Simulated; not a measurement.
# MgTl: response to strain

MgTl is deformed so: equal xy, yz and zx engineering shear strains of -1 %. What stress and forces result, by LAPW, PAW and all-electron datasets made for the crystal?

Computed with an electronic-structure code (DFT LDA, scalar-relativistic, unless a step's input says otherwise).

### 1 The system as given

It takes space group Pm-3m (No. 221, cubic). Conventional cell: a = 3.635 Å, b = 3.635 Å, c = 3.635 Å, α = 90.00°, β = 90.00°, γ = 90.00°. Mg (site symmetry m-3m) has 8 Tl at 3.15 Å as nearest neighbours. Tl (site symmetry m-3m) has 8 Mg at 3.15 Å as nearest neighbours.

Coordinates:

```
Mg Tl
1.0
     3.63500    0.00000    0.00000
     0.00000    3.63500    0.00000
     0.00000    0.00000    3.63500
Mg Tl
1 1
Direct
  0.00000 0.00000 0.00000
  0.50000 0.50000 0.50000
```

Atoms are numbered in the order of the input: Mg1, Tl2.

### 2 After the deformation

Space group Pm-3m before, R-3m after.

### 3 Full-potential LAPW

File input.yaml:

```yaml
crystal:
  lattice:
    - [3.635, -0.018175, -0.018175]
    - [-0.018175, 3.635, -0.018175]
    - [-0.018175, -0.018175, 3.635]
  atoms:
    - { symbol: Mg, position: [0.0, 0.0, 0.0] }
    - { symbol: Tl, position: [0.5, 0.5, 0.5] }
kpoints:
  mp_grid: { grid: [9, 9, 9] }
  band_path:
    path:
      - [0.0, 0.0, 0.0]
      - [0.5, 0.0, 0.0]
      - [0.5, -0.5, 0.5]
      - [0.4901240068, -0.5098759932, 0.4901240068]
      - [0.4901240068, 0.4901240068, 0.4901240068]
      - [0.0, 0.0, 0.0]
      - [0.5, -0.5, 0.0]
    npoints: 5
scf:
  occupations: { method: fermi_dirac, width: 0.05 }
hamiltonian:
  xc: lda
  pseudopotentials: { kind: all_electron, lapw: { basis_error: 0.0005 } }
output:
  forces: true
  stress: true
  eigenvalues: true
```

Run with:

```console
$ dft run input.yaml --threads 1 --pin off --max-ram 3072MiB --backend cpu --events-out ev --progress --plain --runs-dir out
```

What it wrote:

```text
LAPW: plane waves up to 6.775 Å⁻¹, error target 5.0e-4 eV per atom; small_component_spin mean_spin; Mg in spheres of 1.391 Å, 10 of its electrons in bands, Dirac shells []; Tl in spheres of 1.726 Å, 35 of its electrons in bands, Dirac shells []
Engine: dft
Pseudopotentials: kind: all_electron
Pseudopotential: Mg, LAPW, valence charge 10, Koelling and Harmon's equation, gaussian nucleus
Pseudopotential: Tl, LAPW, valence charge 35, Koelling and Harmon's equation, gaussian nucleus
Functional definition: SPW92
  exchange = slater_x
  correlation = pw_c
Crystal: 2 atoms, lattice volume = 48.026 Å³
Basis set: ecut = 174.8962607779007 eV, 251 PW (Γ), exchange–correlation at level 2
Bands: 27, of which v1, the nominal top of the filled ones, is band 23 counted from 1 (22 counted from 0)
Symmetry: 12 space group operations
Space group: R-3m (ITA 166), of the structure as read, at distance tolerance 3.6e-5 Å
k-points: 85 of 729
Non-local potential: Mg, projectors of the file, none
Non-local potential: Tl, projectors of the file, none
Initial density: superposition of atomic densities (chi_scale 0.1, normalization cell, long waves kept (reshape's long-wave potential 0.00 eV rms))
Initial wavefunctions: plane waves of lowest kinetic energy (no species holds an atomic orbital)
Functional: x = slater, c = lda
iter 1 solved again at ethr=3.23e-4 eV; its pass at ethr=1.00e-1 eV (dr2=1.45e-1 eV) is discarded
SCF iter   1: F=—  HF=-555908.446137 eV  |F-HF|=—  |Δ(HF+E_count)|=         —  Δρ=1.20e-2  dr2=1.45e-1  ethr=3.23e-4  ⟨swp⟩=2.8  Hψ=14772  notcnv=0
preconditioner: auto → Kerker (q_TF=auto, 2.699 Å⁻¹)  [metal: Δε(μ)=0.032 eV  Ē_g=13.440 eV  σ=0.050 eV  W_gap=0.16  n_scr=18 (ndim 8)  ℏωp=20.8 eV  f_vac=0.000  D(μ)=0.97/eV (n_scr^D=6)]
SCF iter   2: F=—  HF=-555908.384169 eV  |F-HF|=—  |Δ(HF+E_count)|=   6.20e-2  Δρ=9.78e-3  dr2=1.13e-1  ethr=3.23e-4  ⟨swp⟩=2.0  Hψ=6850  notcnv=0
SCF iter   3: F=—  HF=-555908.356139 eV  |F-HF|=—  |Δ(HF+E_count)|=   2.80e-2  Δρ=6.64e-3  dr2=5.52e-2  ethr=2.52e-4  ⟨swp⟩=2.0  Hψ=6690  notcnv=0
SCF iter   4: F=—  HF=-555908.341624 eV  |F-HF|=—  |Δ(HF+E_count)|=   1.45e-2  Δρ=3.23e-3  dr2=1.42e-2  ethr=1.23e-4  ⟨swp⟩=2.0  Hψ=6593  notcnv=0
SCF iter   5: F=—  HF=-555908.339239 eV  |F-HF|=—  |Δ(HF+E_count)|=   2.39e-3  Δρ=1.05e-3  dr2=1.47e-3  ethr=3.16e-5  ⟨swp⟩=2.0  Hψ=6809  notcnv=0
iter 6 solved again at ethr=1.85e-7 eV; its pass at ethr=3.26e-6 eV (dr2=8.31e-5 eV) is discarded
SCF iter   6: F=—  HF=-555908.337948 eV  |F-HF|=—  |Δ(HF+E_count)|=   1.29e-3  Δρ=3.66e-4  dr2=8.31e-5  ethr=1.85e-7  ⟨swp⟩=2.0  Hψ=11540  notcnv=0
SCF iter   7: F=—  HF=-555908.337957 eV  |F-HF|=—  |Δ(HF+E_count)|=   9.02e-6  Δρ=1.25e-4  dr2=1.22e-5  ethr=1.85e-7  ⟨swp⟩=2.0  Hψ=6802  notcnv=0
SCF iter   8: F=—  HF=-555908.337957 eV  |F-HF|=—  |Δ(HF+E_count)|=   2.27e-7  Δρ=3.69e-5  dr2=7.37e-7  ethr=2.72e-8  ⟨swp⟩=2.0  Hψ=6802  notcnv=0
SCF iter   9: F=—  HF=-555908.337957 eV  |F-HF|=—  |Δ(HF+E_count)|=   1.32e-7  Δρ=7.27e-6  dr2=3.39e-8  ethr=1.64e-9  ⟨swp⟩=2.0  Hψ=6802  notcnv=0
SCF iter  10: F=-555908.337957 eV  HF=-555908.337957 eV  |F-HF|=9.31e-10  |Δ(HF+E_count)|=   1.07e-7  Δρ=3.54e-6  dr2=5.11e-9  ethr=7.52e-11  ⟨swp⟩=2.0  Hψ=6802  notcnv=0
SCF 1 converged in 10 iterations: F = -555908.337957 eV  dr2 = 5.11e-9
NSCF: frozen V_eff on 31 k-points
SCF converged after 10 iterations
Free energy (F): -555908.337957 eV
Harris-Foulkes:  -555908.337957 eV  (|F-HF|=9.31e-10)
Internal energy: -555908.329826 eV  (E = F + TS)
E sigma→0 (E₀):  -555908.333891 eV
Entropy (-TS):   -0.008131 eV (-4.065 meV/atom)
Fermi energy:    12.044379 eV
--- Per-component energies (eV) ---
  E_band       = -2236.751344
  E_kinetic    = 637451.753787
  E_xc         = -10482.224244
  E_electrostatic = -1182877.859369  (all electrons and nuclei)
  E_smearing   = -0.008131  (= −TS)
  E_closure    = 0.000000  (closes the sum)
  E_atoms      = -555903.429828  (free atoms, spherical and without spin; not in F)
  Σ components = -555908.337957   (vs F -555908.337957, Δ=0.00e0)
  Basis errors (estimates in eV, not in F): energy 1.2e-4 per atom: plane waves 1.2e-4 (6.0e-5 summed), levels above the bands 4.1e-31, relativity 1.7e-9, radial functions 6.5e-6, core shells 4.4e-9; eigenvalues (radial functions only) 1.0e-6; not estimated: angular momenta, meshes, grids; target (lapw.basis_error) 5.0e-4; muffin-tin radii Mg 1.391 Å, Tl 1.726 Å
--- Forces (eV/Å), atoms counted from 1 ---
  atom   1  Mg     0.00000000     0.00000000    -0.00000000
  atom   2  Tl    -0.00000000     0.00000000     0.00000000
  max |Σ_I F_I| component: 2.50e-30 eV/Å
--- Stress (GPa, compression-positive) ---
       -2.415807      -0.046694      -0.046694
       -0.046694      -2.415807      -0.046694
       -0.046694      -0.046694      -2.415807
  P = ⅓ Tr σ = -2.4158 GPa (-24.158 kbar)
--- Band table (eV; the first three rows and the last of 85) ---
  k-point 0: bands = ["-114.8821", "-98.2878", "-98.2852", "-98.2841", "-98.2841", "-98.2821", "-98.2818", "-98.2818", "-63.9565", "-59.9651", "-59.9634", "-59.9634", "-31.3730", "-31.3730", "-31.3720", "0.2648", "0.2648", "0.6111", "0.6218", "0.6218", "2.3882", "14.3322", "14.4355", "14.4355", "15.3054", "17.3648", "17.3648"]
  k-point 1: bands = ["-114.8821", "-98.2878", "-98.2852", "-98.2841", "-98.2841", "-98.2821", "-98.2818", "-98.2818", "-63.9564", "-59.9652", "-59.9635", "-59.9634", "-31.3733", "-31.3729", "-31.3721", "0.2688", "0.2992", "0.5979", "0.6064", "0.6210", "2.5320", "12.6980", "14.5311", "14.5984", "16.0105", "17.4291", "18.6891"]
  k-point 2: bands = ["-114.8821", "-98.2878", "-98.2852", "-98.2841", "-98.2841", "-98.2821", "-98.2818", "-98.2818", "-63.9564", "-59.9654", "-59.9637", "-59.9633", "-31.3742", "-31.3729", "-31.3721", "0.2789", "0.3815", "0.5597", "0.5677", "0.6244", "2.9661", "10.5950", "15.0009", "15.0683", "16.4839", "17.6130", "21.2942"]
  k-point 84: bands = ["-114.8821", "-98.2878", "-98.2852", "-98.2841", "-98.2841", "-98.2821", "-98.2818", "-98.2818", "-63.9561", "-59.9665", "-59.9648", "-59.9648", "-31.3758", "-31.3758", "-31.3748", "0.3185", "0.3226", "0.3253", "0.8032", "0.8034", "7.8864", "11.5183", "11.6419", "11.7219", "13.7194", "14.3330", "14.4666"]
```

Wall time 22 s (1 thread of Arm Neoverse V1, shared host); peak memory 0.39 GiB.

This run gives: pressure -2.42 GPa; no gap.

### 4 PAW on the default files

File input.yaml:

```yaml
crystal:
  lattice:
    - [3.635, -0.018175, -0.018175]
    - [-0.018175, 3.635, -0.018175]
    - [-0.018175, -0.018175, 3.635]
  atoms:
    - { symbol: Mg, position: [0.0, 0.0, 0.0] }
    - { symbol: Tl, position: [0.5, 0.5, 0.5] }
kpoints:
  mp_grid: { grid: [9, 9, 9] }
scf:
  occupations: { method: fermi_dirac, width: 0.05 }
hamiltonian:
  xc: lda
  pseudopotentials: { kind: paw }
output:
  forces: true
  stress: true
  eigenvalues: true
  efg: { contact_densities: true }
```

Run with:

```console
$ dft run input.yaml --threads 1 --pin off --max-ram 3072MiB --backend cpu --events-out ev --progress --plain --runs-dir out
```

What it wrote:

```text
Tl: output.efg is read without spin–orbit coupling, which moves field gradients at and beside such atoms by some per cent and up to a factor of two; PAW files take it under magnetization.noncollinear and magnetization.spin_orbit
Engine: dft
Pseudopotentials: kind: paw
Pseudopotential: Mg, paw, valence charge 10, recommended cutoff 420 eV (normal)
Pseudopotential: Tl, paw, valence charge 13, recommended cutoff 420 eV (normal)
Functional definition: SPW92
  exchange = slater_x
  correlation = pw_c
Crystal: 2 atoms, lattice volume = 48.026 Å³
Basis set: ecut = 420 eV, 937 PW (Γ)
Bands: 16, of which v1, the nominal top of the filled ones, is band 12 counted from 1 (11 counted from 0)
Symmetry: 12 space group operations
Space group: R-3m (ITA 166), of the structure as read, at distance tolerance 3.6e-5 Å
k-points: 85 of 729
Non-local potential: Mg, projectors of the file, l = 0: 3, l = 1: 2, l = 2: 1
Non-local potential: Tl, projectors of the file, l = 0: 2, l = 1: 2, l = 2: 2, l = 3: 1
PAW form: soft (Blöchl's): semilocal exchange-correlation on the pseudo side does not see the compensation charge
PAW frozen core: Mg, regenerated for the run's functional, and the local potential with it (the file was generated under x = pbe(κ = 0.804, μ = 0.2195149727645171), c = pbe(β = 0.06672455060314922))
PAW frozen core: Tl, regenerated for the run's functional, and the local potential with it (the file was generated under x = pbe(κ = 0.804, μ = 0.2195149727645171), c = pbe(β = 0.06672455060314922))
PAW one-centre angular grid: Mg, 110 points (default); XC on 64 Gauss nodes
PAW one-centre angular grid: Tl, 590 points (default); XC on 64 Gauss nodes
Initial density: superposition of atomic densities (neutral atoms: chi_scale 0, normalization atom), corrected by the library's trained network
Initial wavefunctions: pseudopotential atomic-orbital guess
Functional: x = slater, c = lda
SCF iter   1: F=—  HF=-13048.414391 eV  |F-HF|=—  |Δ(HF+E_count)|=         —  Δρ=6.35e-3  dr2=1.52e-2  ethr=1.77e-3  ⟨swp⟩=6.0  Hψ=6801  notcnv=0
preconditioner: auto → none  [metal: Δε(μ)=0.032 eV  Ē_g=13.591 eV  σ=0.050 eV  W_gap=0.16  n_scr=6 (ndim 8)  ℏωp=20.8 eV  f_vac=0.000  D(μ)=0.98/eV (n_scr^D=6)  sad-step TF]
SCF iter   2: F=—  HF=-13048.406315 eV  |F-HF|=—  |Δ(HF+E_count)|=   8.08e-3  Δρ=2.84e-3  dr2=4.55e-3  ethr=6.60e-5  ⟨swp⟩=2.5  Hψ=3315  notcnv=0  defer=13
SCF iter   3: F=—  HF=-13048.404238 eV  |F-HF|=—  |Δ(HF+E_count)|=   2.08e-3  Δρ=3.97e-4  dr2=6.28e-5  ethr=1.98e-5  ⟨swp⟩=2.0  Hψ=2593  notcnv=0  defer=13
SCF iter   4: F=—  HF=-13048.404222 eV  |F-HF|=—  |Δ(HF+E_count)|=   1.66e-5  Δρ=1.49e-4  dr2=9.12e-6  ethr=2.73e-7  ⟨swp⟩=2.0  Hψ=2262  notcnv=0  defer=13
SCF iter   5: F=—  HF=-13048.404219 eV  |F-HF|=—  |Δ(HF+E_count)|=   2.95e-6  Δρ=3.31e-5  dr2=4.86e-7  ethr=3.97e-8  ⟨swp⟩=2.0  Hψ=1984  notcnv=0  defer=13
SCF iter   6: F=—  HF=-13048.404219 eV  |F-HF|=—  |Δ(HF+E_count)|=   2.31e-7  Δρ=1.19e-5  dr2=1.38e-7  ethr=4.35e-10  ⟨swp⟩=6.5  Hψ=5969  notcnv=0
SCF iter   7: F=-13048.404219 eV  HF=-13048.404219 eV  |F-HF|=8.61e-9  |Δ(HF+E_count)|=   5.70e-8  Δρ=3.35e-6  dr2=1.02e-8  ethr=4.35e-10  ⟨swp⟩=4.0  Hψ=4272  notcnv=0
SCF 1 converged in 7 iterations: F = -13048.404219 eV  dr2 = 1.02e-8
SCF converged after 7 iterations
Free energy (F): -13048.404219 eV
Harris-Foulkes:  -13048.404219 eV  (|F-HF|=8.61e-9)
Internal energy: -13048.396090 eV  (E = F + TS)
E sigma→0 (E₀):  -13048.400154 eV
Entropy (-TS):   -0.008129 eV (-4.065 meV/atom)
Fermi energy:    9.050364 eV
--- Per-component energies (eV) ---
  E_band       = -340.235317
  E_kinetic    = 409.753165
  E_local      = -2424.459113  (includes V_loc(G=0)·N_el)
  E_nonlocal   = 417.346406
  E_hartree    = 871.500166
  E_xc         = -257.645755
  E_vxc        = -180.509799  (∫ρ·V_xc dr)
  E_paw        = -10140.197005  (= ΣΔE_a)
  E_vpaw       = -305.363831  (= ΣTr[D̂ρ^β])
  E_aug_tail   = 0.000035  (compensation charges beyond the density's cutoff)
  E_ewald      = -1924.702907
  E_core_change = 0.008919  (= ΣΔE_core)
  E_smearing   = -0.008129  (= −TS)
  E_closure    = -0.000000  (closes the sum)
  Σ components = -13048.404219   (vs F -13048.404219, Δ=0.00e0)
--- Forces (eV/Å), atoms counted from 1 ---
  atom   1  Mg    -0.00000000     0.00000000     0.00000000
  atom   2  Tl     0.00000000     0.00000000    -0.00000000
  max |Σ_I F_I| component: 8.22e-30 eV/Å
--- Stress (GPa, compression-positive) ---
       -2.430542      -0.046309      -0.046309
       -0.046309      -2.430542      -0.046309
       -0.046309      -0.046309      -2.430542
  P = ⅓ Tr σ = -2.4305 GPa (-24.305 kbar)
--- PAW observables at the nuclei: V_zz in 10²¹ V/m², potentials from the cell's mean, atoms counted from 1 ---
  atom   1  Mg V_zz =    -0.054423   η = 0.0000   by run symmetry: allowed
            electrostatic potential = -1103.887798 V   contact ρ = 7717.325667 e/Å³
  atom   2  Tl V_zz =    -1.813845   η = 0.0000   by run symmetry: allowed
            electrostatic potential = -17132.109637 V   contact ρ = 15225212.315154 e/Å³
--- Band table (eV; the first three rows and the last of 85) ---
  k-point 0: bands = ["-66.9587", "-34.3834", "-34.3834", "-34.3824", "-2.7321", "-2.7321", "-2.3867", "-2.3757", "-2.3757", "-0.6060", "11.3384", "11.4418", "11.4418", "12.3068", "14.3698", "14.3698"]
  k-point 1: bands = ["-66.9587", "-34.3837", "-34.3834", "-34.3825", "-2.7281", "-2.6977", "-2.3998", "-2.3911", "-2.3766", "-0.4622", "9.7038", "11.5372", "11.6046", "13.0126", "14.4340", "15.6933"]
  k-point 2: bands = ["-66.9586", "-34.3847", "-34.3833", "-34.3825", "-2.7180", "-2.6155", "-2.4379", "-2.4298", "-2.3732", "-0.0281", "7.6012", "12.0070", "12.0744", "13.4861", "14.6179", "18.2966"]
  k-point 84: bands = ["-66.9583", "-34.3863", "-34.3863", "-34.3851", "-2.6787", "-2.6745", "-2.6718", "-2.1944", "-2.1942", "4.8903", "8.5248", "8.6490", "8.7289", "10.7244", "11.3380", "11.4715"]
```

Wall time 5.7 s (1 thread of Arm Neoverse V1, shared host); peak memory 0.38 GiB.

In short: pressure -2.43 GPa; no gap; Vzz Mg1 -0.05 (η = 0.00), Tl2 -1.81 (η = 0.00) (10²¹ V/m²).

(Part 1 of 2 ends here.)
